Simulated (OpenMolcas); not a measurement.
**Mn³⁺ among point charges: CASSCF and CASPT2 levels and susceptibility**

How does a field of 5 point charges split the states of Mn³⁺, and what χT follows?

Method: state-averaged CASSCF and CASPT2, spin-orbit coupling by RASSI with atomic mean-field integrals. Code: OpenMolcas 26.06.

### 1 What is computed

| Property | Result |
| --- | --- |
| Species | Mn³⁺ (manganese, Z = 25, 22 electrons) |
| Basis | ANO-RCC-VDZP [5s4p2d1f], 34 functions |
| Scalar Hamiltonian | DKH2, point nucleus |
| Inactive shells | 1s 2s 2p 3s 3p |
| Active space | 4 electrons in 5 orbitals (3d) |
| Some configurations of this space | 3d⁴ |
| Orbitals | optimised for each spin and parity, averaged over all roots |

The outer shells:

3d4
```
3d [↑ ][↑ ][↑ ][↑ ][  ]
```

The ion sits among 5 point charges of -0.75 e arranged as a square pyramid (C4v), 2.04 Å from the ion, with the axial distance 2.387 Å.

Each step is its own input file, run in one work folder so that later steps find the files of earlier ones. Labels, J, g values, rates, χT and fits are worked out afterwards by a script from the matrices that RASSI stores.

### 2 Basis and integrals

a.inp

```
&GATEWAY
Coord
1

Mn 0.0 0.0 0.0
Basis=ANO-RCC-VDZP
Group=NoSym
NoMove
AngMom=0.0 0.0 0.0
AMFI
XField
5 Angstrom 0
2.040000 0.000000 0.000000 -0.750000
0.000000 2.040000 0.000000 -0.750000
-2.040000 0.000000 0.000000 -0.750000
0.000000 -2.040000 0.000000 -0.750000
0.000000 0.000000 2.386800 -0.750000
&SEWARD
```

Started as:

```
> OMP_NUM_THREADS=1 MOLCAS_MEM=1689 MOLCAS_PROJECT=a pymolcas a.inp > a.log
```

Standard output:

```text
Basis set label: MN.ANO-RCC...5S4P2D1F.

      Electronic valence basis set:
      ------------------
      Associated Effective Charge  25.000000 au
      Associated Actual Charge     25.000000 au
      Nuclear Model: Point charge

      Shell  nPrim  nBasis  Cartesian Spherical Contaminant
         s      21       5        X
         p      15       4        X
         d      10       2                 X
         f       6       1                 X
                  Relativistic Douglas-Kroll-Hess integrals:
                    - DKH order of Hamiltonian: 2
                    - DKH order of Properties : 0
                  Atomic mean-field integrals
```

### 3 CASSCF: quintets, 5 roots

a.inp

```
&RASSCF
FileOrb=start.orb
Symmetry=1
Spin=5
nActEl=4 0 0
Inactive=9
Ras2=5
CIRoot=5 5 1
SDav=5
CIMx=300
Iter=120 100
PrWF=0.3
OrbListing=Nothing
MaxOrb=0
>>> COPY $Project.JobIph JOB001
```

Started as:

```
> OMP_NUM_THREADS=1 MOLCAS_MEM=1689 MOLCAS_PROJECT=a pymolcas a.inp > a.log
```

start.orb holds the contracted functions of the basis, ordered by shell, or the orbitals of the step before.

Standard output, cut to the lines that bear on the results:

```text
[...]
      Number of active orbitals                  5
[...]
      Spin quantum number                      2.0
[...]
      Active orbitals                            5
[...]
      Number of CSFs                             5
      Number of root(s) required                 5
[...]
      Convergence after  9 iterations
[...]
      Natural orbitals and occupation numbers for root  1
      sym 1:   1.000000   1.000000   1.000000   1.000000   0.000000
      Natural orbitals and occupation numbers for root  2
      sym 1:   0.000000   1.000000   1.000000   1.000000   1.000000
      Natural orbitals and occupation numbers for root  3
      sym 1:   1.000000   1.000000   1.000000  -0.000000   1.000000
::    RASSCF root number  1 Total energy:  -1158.24785183
::    RASSCF root number  2 Total energy:  -1158.24243594
::    RASSCF root number  3 Total energy:  -1158.23373087
::    RASSCF root number  4 Total energy:  -1158.23373087
::    RASSCF root number  5 Total energy:  -1158.23317571
```

### 4 CASSCF: triplets, 45 roots

a.inp

```
&RASSCF
FileOrb=start.orb
Symmetry=1
Spin=3
nActEl=4 0 0
Inactive=9
Ras2=5
CIRoot=45 45 1
SDav=45
CIMx=300
Iter=120 100
PrWF=0.3
OrbListing=Nothing
MaxOrb=0
>>> COPY $Project.JobIph JOB002
```

Started as:

```
> OMP_NUM_THREADS=1 MOLCAS_MEM=1689 MOLCAS_PROJECT=a pymolcas a.inp > a.log
```

Standard output, cut to the lines that bear on the results:

```text
[...]
      Number of active orbitals                  5
[...]
      Spin quantum number                      1.0
[...]
      Active orbitals                            5
[...]
      Number of CSFs                            45
      Number of root(s) required                45
[...]
      Convergence after  7 iterations
[...]
      Natural orbitals and occupation numbers for root  1
      sym 1:   0.930227   0.902387   0.930227   0.184202   1.052957
      Natural orbitals and occupation numbers for root  2
      sym 1:   1.040570   1.088874   0.945063   0.740421   0.185072
      Natural orbitals and occupation numbers for root  3
      sym 1:   1.088874   0.945063   1.040570   0.740421   0.185072
::    RASSCF root number  1 Total energy:  -1158.13719668
::    RASSCF root number  2 Total energy:  -1158.13705084
::    RASSCF root number  3 Total energy:  -1158.13705084
[...]
::    RASSCF root number 27 Total energy:  -1158.10344234
::    RASSCF root number 28 Total energy:  -1158.10012519
::    RASSCF root number 29 Total energy:  -1158.09999249
::    RASSCF root number 30 Total energy:  -1158.09999249
```

### 5 CASSCF: singlets, 50 roots

a.inp

```
&RASSCF
FileOrb=start.orb
Symmetry=1
Spin=1
nActEl=4 0 0
Inactive=9
Ras2=5
CIRoot=50 50 1
SDav=50
CIMx=300
Iter=120 100
PrWF=0.3
OrbListing=Nothing
MaxOrb=0
>>> COPY $Project.JobIph JOB003
```

Standard output, cut to the lines that bear on the results:

```text
[...]
      Number of active orbitals                  5
[...]
      Spin quantum number                      0.0
[...]
      Active orbitals                            5
[...]
      Number of CSFs                            50
      Number of root(s) required                50
[...]
      Convergence after  7 iterations
[...]
      Natural orbitals and occupation numbers for root  1
      sym 1:   0.848498   1.143837   0.671453   0.192374   1.143837
      Natural orbitals and occupation numbers for root  2
      sym 1:   0.975443   1.015316   0.798357   0.059199   1.151685
      Natural orbitals and occupation numbers for root  3
      sym 1:   1.015316   1.151685   0.059199   0.798357   0.975443
::    RASSCF root number  1 Total energy:  -1158.08644198
::    RASSCF root number  2 Total energy:  -1158.08618681
::    RASSCF root number  3 Total energy:  -1158.08618681
[...]
::    RASSCF root number 27 Total energy:  -1158.02945495
::    RASSCF root number 28 Total energy:  -1158.02446302
::    RASSCF root number 29 Total energy:  -1158.00273704
::    RASSCF root number 30 Total energy:  -1158.00077041
```

### 6 State interaction with spin-orbit coupling

a.inp

```
&RASSI
NrOfJobIphs=3 5 45 50
1 2 3 4 5
1 2 3 4 5 6 7 8 9 10 11 12 13 14 15 16 17 18 19 20 21 22 23 24 25 26 27
28 29 30 31 32 33 34 35 36 37 38 39 40 41 42 43 44 45
1 2 3 4 5 6 7 8 9 10 11 12 13 14 15 16 17 18 19 20 21 22 23 24 25 26 27
28 29 30 31 32 33 34 35 36 37 38 39 40 41 42 43 44 45 46 47 48 49 50
IphNames
JOB001
JOB002
JOB003
EJob
SpinOrbit
DIPRint=1.0
SOCoupling=1000.0
Subsets=2
Property=9
'ANGMOM' 1 'ANGMOM' 2 'ANGMOM' 3 'MLTPL  1' 1 'MLTPL  1' 2 'MLTPL  1' 3
'AMFI' 1 'AMFI' 2 'AMFI' 3
SOProperty=3
'ANGMOM' 1 'ANGMOM' 2 'ANGMOM' 3
```

Standard output, cut to the lines that bear on the results:

```text
SPIN-FREE ENERGIES:
  (Shifted by EMIN (a.u.) =      -1158.2478518287)
 SF State       Relative EMIN(au)   Rel lowest level(eV)    D:o, cm**(-1)      L_eff
     1             0.0000000000        0.0000000000              0.0000         2.0
     2             0.0054158914        0.1473739134           1188.6508         2.0
     3             0.0141209610        0.3842509241           3099.1927         2.0
     4             0.0141209610        0.3842509241           3099.1927         2.0
     5             0.0146761155        0.3993574475           3221.0350         2.0
     6             0.1106551535        3.0110801224          24285.9990         4.9
     7             0.1108009900        3.0150485346          24318.0064         4.9
     8             0.1108009900        3.0150485346          24318.0064         4.9
     9             0.1114836098        3.0336235657          24467.8242         4.9
    10             0.1148830883        3.1261280889          25213.9235         4.9
[...]
Eigenvalues of complex Hamiltonian:
   -----------------------------------
  (Shifted by EMIN (a.u.) =      -1158.2478518287)
 SO State       Relative EMIN(au)   Rel lowest level(eV)    D:o, cm**(-1)     J-value
     1            -0.0006802828        0.0000000000              0.0000         1.5
     2            -0.0006787254        0.0000423810              0.3418         1.5
     3            -0.0002900912        0.0106176546             85.6372         2.1
     4            -0.0002900912        0.0106176546             85.6372         2.1
     5            -0.0001461375        0.0145348362            117.2314         2.2
     6             0.0052223216        0.1606180485           1295.4719         2.2
     7             0.0053851731        0.1650494656           1331.2137         2.0
     8             0.0053851731        0.1650494656           1331.2137         2.0
     9             0.0058299626        0.1771528028           1428.8337         1.5
    10             0.0058317964        0.1772027025           1429.2362         1.5
    11             0.0121804819        0.3499592369           2822.6116         1.3
[...]
```

These steps took 20 s in all on 1 thread of Arm Neoverse V2, shared host.

States without spin-orbit coupling:

| state | degeneracy | E (cm-1) | free-ion L (%) |
| --- | --- | --- | --- |
| quintet | 1 | 0 | D (100) |
| quintet | 1 | 1189 | D (100) |
| quintet | 2 | 3099 | D (100) |
| quintet | 1 | 3221 | D (100) |
| triplet | 1 | 24286 | H (94) |
| triplet | 2 | 24318 | H (93) |
| triplet | 1 | 24468 | H (92) |
| triplet | 1 | 25214 | H (94) |
| triplet | 2 | 25273 | H (96) |
| triplet | 1 | 25304 | H (98) |
| triplet | 1 | 25559 | H (95) |
| triplet | 2 | 26402 | H (91) |
| triplet | 2 | 27677 | P (56) |
| triplet | 1 | 27686 | P (93) |
| triplet | 1 | 28433 | F (96) |
| triplet | 1 | 28629 | F (93) |
| triplet | 2 | 28633 | F (90) |
| triplet | 1 | 29446 | F (87) |
| triplet | 2 | 29773 | F (61) |
| triplet | 1 | 31054 | G (94) |
| triplet | 2 | 31384 | G (94) |
| triplet | 1 | 31460 | G (94) |
| triplet | 1 | 31689 | G (97) |
| triplet | 1 | 31694 | G (82) |

With spin-orbit coupling:

| E (cm-1) | Degeneracy | 2S+1 | g |
| --- | --- | --- | --- |
| 0.0 | 1 | 5 |  |
| 0.3 | 1 | 5 |  |
| 85.6 | 2 | 5 | 0.00 0.00 2.72 |
| 117.2 | 1 | 5 |  |
| 1295 | 1 | 5 |  |
| 1331 | 2 | 5 | 0.00 0.00 5.28 |
| 1429 | 1 | 5 |  |
| 1429 | 1 | 5 |  |
| 2823 | 1 | 5 |  |
| 2845 | 2 | 5 | 0.00 0.00 4.67 |
| 3116 | 1 | 5 |  |
| 3122 | 1 | 5 |  |
| 3146 | 2 | 5 | 0.00 0.00 3.75 |
| 3152 | 1 | 5 |  |
| 3440 | 2 | 5 | 0.00 0.00 9.99 |
| 3583 | 1 | 5 |  |
| 3587 | 1 | 5 |  |
| 3648 | 2 | 5 | 0.00 0.00 3.56 |
| 3667 | 1 | 5 |  |
| 24231 | 1 | 3 |  |
| 24269 | 2 | 3 | 0.00 0.00 1.75 |
| 24321 | 1 | 3 |  |
| 24369 | 1 | 3 |  |
| 24455 | 1 | 3 |  |

The table of states holds 24 of 76 computed; the rest, higher up, is left out. Principal g values are given for doublets only; a zero marks a field direction without first-order Zeeman splitting.

Powder χT (cm³ K/mol): 1.07 at 2 K, 1.12 at 5 K, 1.19 at 10 K, 1.35 at 20 K, 1.75 at 50 K, 2.09 at 100 K, 2.23 at 150 K, 2.32 at 200 K, 2.38 at 250 K, 2.43 at 300 K.

Orbitals of the lowest block (energies include the constant potential of the surroundings):

| shell | space | energy (hartree) | mean occupation | ⟨r²⟩ (bohr²) |
| --- | --- | --- | --- | --- |
| 1s | inactive | -242.8884 | 2.000 | 0.00495 |
| 2s | inactive | -29.9597 | 2.000 | 0.0910 |
| 2p | inactive | -25.3163 | 6.000 | 0.0745 |
| 3s | inactive | -4.2740 | 2.000 | 0.828 |
| 3p | inactive | -2.8724 | 6.000 | 0.938 |
| 3d | RAS2 |  | 4.000 | 1.32 |

(Part 1 of 2 ends here.)
